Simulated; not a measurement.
**C₂H₇BO: a few dozen steps of dynamics**

What does C₂H₇BO do in its first 100 fs with a Langevin thermostat, with the temperature set to 300 K?

The runs use an electronic-structure code, Gaussian basis; r2SCAN/def2-SVP.

**1. The geometry**

The geometry comes from an earlier relaxation with PBE0-D4 in a triple-zeta def2 set; it is a stationary point, not always the lowest conformer.

SMILES `BCCO`, 11 atoms, charge 0, spin multiplicity 1.

Atoms are counted from 1 here; the program's logs count them from 0.

Bond lengths: B1–C2 1.550 Å, B1–H5 1.199 Å, B1–H6 1.197 Å, C2–C3 1.516 Å, C2–H7 1.107 Å, C2–H8 1.099 Å, C3–O4 1.413 Å, C3–H9 1.099 Å, C3–H10 1.092 Å, O4–H11 0.961 Å. Angles: C2–B1–H5 121.5°, C2–B1–H6 120.0°, H5–B1–H6 118.5°, B1–C2–C3 117.7°, B1–C2–H7 102.7°, B1–C2–H8 111.0°, C3–C2–H7 108.9°, C3–C2–H8 111.5°, H7–C2–H8 103.6°, C2–C3–O4 113.7°, C2–C3–H9 109.9°, C2–C3–H10 109.9°, O4–C3–H9 110.6°, O4–C3–H10 105.6°, H9–C3–H10 106.8°, C3–O4–H11 108.3°.

**2. Dynamics**

in.yaml

```yaml
crystal:
  periodic: [false, false, false]
  atoms:
    - {symbol: B, position_ang: [-0.067055, 1.412265, -0.961502]}
    - {symbol: C, position_ang: [-0.483735, 0.136020, -0.186628]}
    - {symbol: C, position_ang: [0.605926, -0.653130, 0.511105]}
    - {symbol: O, position_ang: [0.179504, -1.914993, 0.983605]}
    - {symbol: H, position_ang: [1.081685, 1.643237, -1.217117]}
    - {symbol: H, position_ang: [-0.904450, 2.167263, -1.364570]}
    - {symbol: H, position_ang: [-0.932376, -0.494583, -0.978085]}
    - {symbol: H, position_ang: [-1.326482, 0.341588, 0.487538]}
    - {symbol: H, position_ang: [1.033370, -0.057023, 1.329831]}
    - {symbol: H, position_ang: [1.419739, -0.860480, -0.187519]}
    - {symbol: H, position_ang: [-0.540726, -1.777163, 1.604041]}
basis:
  gaussian: {orbitals: def2-SVP}
hamiltonian: {xc: {name: r2SCAN}}
md: {timestep: 2 fs, n_steps: 50, ensemble: nvt_langevin, temperature: 300, initial_velocities: maxwell_boltzmann, friction: 0.01, seed: 72}
```

On the command line:

```sh
$ dft run in.yaml --threads 2 --pin off --events-out ev --progress --plain --max-ram 4352MiB
```

Output:

```text
Functional definition: r2SCAN
  name "r2SCAN"
  cite "Furness, Kaplan, Ning, Perdew & Sun, J. Phys. Chem. Lett. 11, 8208 (2020) doi:10.1021/acs.jpclett.0c02405"
  cite "Furness, Kaplan, Ning, Perdew & Sun, J. Phys. Chem. Lett. 11, 9248 (2020) doi:10.1021/acs.jpclett.0c03077"
  parent r2scan
  parameter k0 = 0.174
  parameter k1 = 0.065
  parameter a1 = 4.9479
  exchange = r2scan_x(k0 = k0, k1 = k1, a1 = a1)
  correlation = r2scan_c
1019 factors; their error is unknown
mean field evaluation 1: about -4896.8268 eV, gradient 5.5e1 eV
mean field evaluation 2: about -4892.0729 eV, gradient 7.3e1 eV
mean field evaluation 4: about -4903.8138 eV, gradient 3.6e0 eV
mean field evaluation 8: about -4903.8442 eV, gradient 3.7e-2 eV
mean field evaluation 16: about -4903.8020 eV, gradient 2.7e-5 eV
mean field -4903.80198078 eV, -180.2113988774 hartree, gradient 2.7e-5 eV, S^2 0.000000; 0 other end points of the search recorded, 0 dependent functions left out
the calculation of the forces begins
reference -4903.80199058 eV, -180.2113992374 hartree; 16, 16 occupied and 75, 75 virtual orbitals, 1019 factors
md step     0: t =     0.00 fs  T =   272.7 K  F+E_penalty+E_count = -4903.80198078 eV  E_kin = 0.387780 eV  (26 SCF iters)
these checks for a lower state are left out or cut short: starts, cluster_reference, orbital_swaps, neighbouring_geometries, increment
1019 factors; their error is unknown
mean field -4903.60842597 eV, -180.2042858691 hartree, gradient 1.1e-5 eV, S^2 0.000000; 0 other end points of the search recorded, 0 dependent functions left out
the calculation of the forces begins
reference -4903.60843575 eV, -180.2042862288 hartree; 16, 16 occupied and 75, 75 virtual orbitals, 1019 factors
md step     1: t =     2.00 fs  T =   185.0 K  F+E_penalty+E_count = -4903.60842597 eV  E_kin = 0.263055 eV  (28 SCF iters)
these checks for a lower state are left out or cut short: starts, cluster_reference, orbital_swaps, neighbouring_geometries, increment
1019 factors; their error is unknown
mean field -4903.53447392 eV, -180.2015681814 hartree, gradient 1.3e-5 eV, S^2 0.000000; 0 other end points of the search recorded, 0 dependent functions left out
the calculation of the forces begins
reference -4903.53448375 eV, -180.2015685427 hartree; 16, 16 occupied and 75, 75 virtual orbitals, 1019 factors
md step     2: t =     4.00 fs  T =   117.5 K  F+E_penalty+E_count = -4903.53447392 eV  E_kin = 0.167024 eV  (29 SCF iters)
[... from here on, the SCF cycles and remarks between the steps are left out ...]
md step     3: t =     6.00 fs  T =   118.9 K  F+E_penalty+E_count = -4903.51633624 eV  E_kin = 0.169113 eV  (29 SCF iters)
md step     4: t =     8.00 fs  T =   111.0 K  F+E_penalty+E_count = -4903.47406593 eV  E_kin = 0.157781 eV  (29 SCF iters)
md step     5: t =    10.00 fs  T =   222.7 K  F+E_penalty+E_count = -4903.64535846 eV  E_kin = 0.316609 eV  (29 SCF iters)
md step     6: t =    12.00 fs  T =   247.2 K  F+E_penalty+E_count = -4903.68932325 eV  E_kin = 0.351425 eV  (28 SCF iters)
md step     7: t =    14.00 fs  T =   183.2 K  F+E_penalty+E_count = -4903.57994503 eV  E_kin = 0.260479 eV  (29 SCF iters)
md step     8: t =    16.00 fs  T =   198.4 K  F+E_penalty+E_count = -4903.60273219 eV  E_kin = 0.282066 eV  (28 SCF iters)
md step     9: t =    18.00 fs  T =   167.9 K  F+E_penalty+E_count = -4903.47877624 eV  E_kin = 0.238673 eV  (28 SCF iters)
md step    10: t =    20.00 fs  T =   184.9 K  F+E_penalty+E_count = -4903.49962778 eV  E_kin = 0.262897 eV  (28 SCF iters)
md step    11: t =    22.00 fs  T =   190.9 K  F+E_penalty+E_count = -4903.51213771 eV  E_kin = 0.271468 eV  (28 SCF iters)
md step    12: t =    24.00 fs  T =   228.9 K  F+E_penalty+E_count = -4903.49920380 eV  E_kin = 0.325477 eV  (29 SCF iters)
md step    13: t =    26.00 fs  T =   270.1 K  F+E_penalty+E_count = -4903.56234012 eV  E_kin = 0.384016 eV  (28 SCF iters)
md step    14: t =    28.00 fs  T =   196.7 K  F+E_penalty+E_count = -4903.43927949 eV  E_kin = 0.279669 eV  (28 SCF iters)
md step    15: t =    30.00 fs  T =   190.1 K  F+E_penalty+E_count = -4903.39672344 eV  E_kin = 0.270238 eV  (29 SCF iters)
md step    16: t =    32.00 fs  T =   239.2 K  F+E_penalty+E_count = -4903.48233371 eV  E_kin = 0.340062 eV  (28 SCF iters)
md step    17: t =    34.00 fs  T =   213.9 K  F+E_penalty+E_count = -4903.41485098 eV  E_kin = 0.304193 eV  (29 SCF iters)
md step    18: t =    36.00 fs  T =   284.4 K  F+E_penalty+E_count = -4903.51092436 eV  E_kin = 0.404420 eV  (28 SCF iters)
md step    19: t =    38.00 fs  T =   242.1 K  F+E_penalty+E_count = -4903.46615076 eV  E_kin = 0.344208 eV  (28 SCF iters)
md step    20: t =    40.00 fs  T =   190.8 K  F+E_penalty+E_count = -4903.39534547 eV  E_kin = 0.271281 eV  (29 SCF iters)
md step    21: t =    42.00 fs  T =   248.3 K  F+E_penalty+E_count = -4903.47875760 eV  E_kin = 0.353027 eV  (30 SCF iters)
md step    22: t =    44.00 fs  T =   209.7 K  F+E_penalty+E_count = -4903.43984840 eV  E_kin = 0.298217 eV  (29 SCF iters)
md step    23: t =    46.00 fs  T =   231.9 K  F+E_penalty+E_count = -4903.46430827 eV  E_kin = 0.329693 eV  (29 SCF iters)
md step    24: t =    48.00 fs  T =   256.2 K  F+E_penalty+E_count = -4903.55723591 eV  E_kin = 0.364214 eV  (28 SCF iters)
md step    25: t =    50.00 fs  T =   267.1 K  F+E_penalty+E_count = -4903.55245990 eV  E_kin = 0.379785 eV  (28 SCF iters)
md step    26: t =    52.00 fs  T =   240.1 K  F+E_penalty+E_count = -4903.43446238 eV  E_kin = 0.341367 eV  (28 SCF iters)
md step    27: t =    54.00 fs  T =   248.7 K  F+E_penalty+E_count = -4903.45315351 eV  E_kin = 0.353672 eV  (28 SCF iters)
md step    28: t =    56.00 fs  T =   202.7 K  F+E_penalty+E_count = -4903.38884699 eV  E_kin = 0.288262 eV  (29 SCF iters)
md step    29: t =    58.00 fs  T =   205.4 K  F+E_penalty+E_count = -4903.43334246 eV  E_kin = 0.292097 eV  (29 SCF iters)
md step    30: t =    60.00 fs  T =   253.6 K  F+E_penalty+E_count = -4903.50874587 eV  E_kin = 0.360599 eV  (28 SCF iters)
md step    31: t =    62.00 fs  T =   265.5 K  F+E_penalty+E_count = -4903.49805089 eV  E_kin = 0.377530 eV  (28 SCF iters)
md step    32: t =    64.00 fs  T =   257.7 K  F+E_penalty+E_count = -4903.44697505 eV  E_kin = 0.366450 eV  (28 SCF iters)
md step    33: t =    66.00 fs  T =   252.7 K  F+E_penalty+E_count = -4903.41151665 eV  E_kin = 0.359336 eV  (28 SCF iters)
md step    34: t =    68.00 fs  T =   246.3 K  F+E_penalty+E_count = -4903.44861518 eV  E_kin = 0.350186 eV  (28 SCF iters)
md step    35: t =    70.00 fs  T =   226.9 K  F+E_penalty+E_count = -4903.42906342 eV  E_kin = 0.322651 eV  (28 SCF iters)
md step    36: t =    72.00 fs  T =   291.4 K  F+E_penalty+E_count = -4903.45392111 eV  E_kin = 0.414321 eV  (28 SCF iters)
md step    37: t =    74.00 fs  T =   387.9 K  F+E_penalty+E_count = -4903.60293273 eV  E_kin = 0.551520 eV  (28 SCF iters)
md step    38: t =    76.00 fs  T =   257.8 K  F+E_penalty+E_count = -4903.42613920 eV  E_kin = 0.366589 eV  (28 SCF iters)
md step    39: t =    78.00 fs  T =   318.2 K  F+E_penalty+E_count = -4903.51627404 eV  E_kin = 0.452425 eV  (28 SCF iters)
md step    40: t =    80.00 fs  T =   304.6 K  F+E_penalty+E_count = -4903.46378078 eV  E_kin = 0.433075 eV  (28 SCF iters)
md step    41: t =    82.00 fs  T =   254.8 K  F+E_penalty+E_count = -4903.38653411 eV  E_kin = 0.362347 eV  (28 SCF iters)
md step    42: t =    84.00 fs  T =   337.5 K  F+E_penalty+E_count = -4903.46141766 eV  E_kin = 0.479935 eV  (28 SCF iters)
md step    43: t =    86.00 fs  T =   341.4 K  F+E_penalty+E_count = -4903.46332873 eV  E_kin = 0.485443 eV  (28 SCF iters)
md step    44: t =    88.00 fs  T =   317.2 K  F+E_penalty+E_count = -4903.41931787 eV  E_kin = 0.451026 eV  (29 SCF iters)
md step    45: t =    90.00 fs  T =   283.2 K  F+E_penalty+E_count = -4903.41118300 eV  E_kin = 0.402723 eV  (29 SCF iters)
md step    46: t =    92.00 fs  T =   242.3 K  F+E_penalty+E_count = -4903.34681200 eV  E_kin = 0.344563 eV  (28 SCF iters)
md step    47: t =    94.00 fs  T =   227.5 K  F+E_penalty+E_count = -4903.31048247 eV  E_kin = 0.323445 eV  (28 SCF iters)
md step    48: t =    96.00 fs  T =   217.6 K  F+E_penalty+E_count = -4903.33027654 eV  E_kin = 0.309412 eV  (28 SCF iters)
md step    49: t =    98.00 fs  T =   292.9 K  F+E_penalty+E_count = -4903.44504425 eV  E_kin = 0.416491 eV  (28 SCF iters)
these checks for a lower state are left out or cut short: starts, cluster_reference, orbital_swaps, neighbouring_geometries, increment
1019 factors; their error is unknown
mean field -4903.54218003 eV, -180.2018513760 hartree, gradient 1.7e-5 eV, S^2 0.000000; 0 other end points of the search recorded, 0 dependent functions left out
the calculation of the forces begins
reference -4903.54218979 eV, -180.2018517346 hartree; 16, 16 occupied and 75, 75 virtual orbitals, 1019 factors
1019 factors; their error is unknown
mean field evaluation 416: about -4903.5857 eV, gradient 2.6e-1 eV
mean field -4903.54218003 eV, -180.2018513760 hartree, gradient 2.1e-5 eV, S^2 0.000000; 1 other end points of the search recorded, 0 dependent functions left out
the calculation of the forces begins
reference -4903.54218979 eV, -180.2018517346 hartree; 16, 16 occupied and 75, 75 virtual orbitals, 1019 factors
md step    50: t =   100.00 fs  T =   319.0 K  F+E_penalty+E_count = -4903.54218003 eV  E_kin = 0.453556 eV  (27 SCF iters)
Total energy: -4903.54218979 eV, -180.2018517346 hartree
Atom 0 at     0.129640     1.724597    -0.482609 Å, force    -0.040893    -1.572227     0.443733 eV/Å
Atom 1 at    -0.347827     0.281970    -0.073512 Å, force     0.348528    -0.273279    -0.518283 eV/Å
Atom 2 at     0.653455    -0.740744     0.524137 Å, force    -0.204438     0.741695     0.915991 eV/Å
Atom 3 at     0.023413    -1.967785     0.872507 Å, force     0.018175    -0.067630    -0.379288 eV/Å
Atom 4 at     1.285214     2.002494    -0.374712 Å, force     0.310547     0.354007    -0.031211 eV/Å
Atom 5 at    -0.681394     2.401506    -0.992347 Å, force    -0.430624     0.816951    -0.284782 eV/Å
Atom 6 at    -0.757760    -0.102945    -1.050290 Å, force     0.453843    -0.024943     0.081287 eV/Å
Atom 7 at    -1.316367     0.271778     0.448089 Å, force    -0.093178     0.286696     0.593706 eV/Å
Atom 8 at     1.160431    -0.303208     1.486365 Å, force    -0.512526    -0.376794    -1.537204 eV/Å
Atom 9 at     1.442515    -0.925912    -0.268948 Å, force    -0.521906    -0.127418     0.944739 eV/Å
Atom 10 at    -0.863439    -1.805918     1.250309 Å, force     0.672470     0.242941    -0.228688 eV/Å
Dipole moment:    -0.253969     0.189311     0.028957 e Å
```

Run time: 49 s. Hardware: 2 threads of Intel Xeon 6975P-C, shared host; peak memory 0.43 GiB.

**3. Frames and traces**

One row in 4; energies are counted from the first frame:

```tsv
time (fs)	T (K)	potential (meV)	C2–H8 (Å)
0.0	273	0.0	1.099
8.0	111	327.9	1.061
16.0	198	199.2	1.120
24.0	229	302.8	1.159
32.0	239	319.6	1.142
40.0	191	406.6	1.091
48.0	256	244.7	1.050
56.0	203	413.1	1.122
64.0	258	355.0	1.193
72.0	291	348.1	1.105
80.0	305	338.2	1.046
88.0	317	382.7	1.163
96.0	218	471.7	1.196
```

Positions (Å) and forces (eV/Å) at 100.0 fs:

```xyz
11

B     0.130    1.725   -0.483   -0.041   -1.572    0.444
C    -0.348    0.282   -0.074    0.349   -0.273   -0.518
C     0.653   -0.741    0.524   -0.204    0.742    0.916
O     0.023   -1.968    0.873    0.018   -0.068   -0.379
H     1.285    2.002   -0.375    0.311    0.354   -0.031
H    -0.681    2.402   -0.992   -0.431    0.817   -0.285
H    -0.758   -0.103   -1.050    0.454   -0.025    0.081
H    -1.316    0.272    0.448   -0.093    0.287    0.594
H     1.160   -0.303    1.486   -0.513   -0.377   -1.537
H     1.443   -0.926   -0.269   -0.522   -0.127    0.945
H    -0.863   -1.806    1.250    0.672    0.243   -0.229
```

**4. What came out**

```
                         quantity                          value
                           length             50 steps of 2.0 fs
temperature, first and last frame                     273, 319 K
         temperature, second half  mean 272 K, from 203 to 388 K
           swing of the potential                        491 meV
                   range of C2–H8               1.033 to 1.205 Å
```

The temperature starts at 273 K and ranges from 111 to 388 K; in so small a system it swings widely. C2–H8 swings as far as any bond, by 0.17 Å; no bond breaks. A run of 100 fs gives no averages.
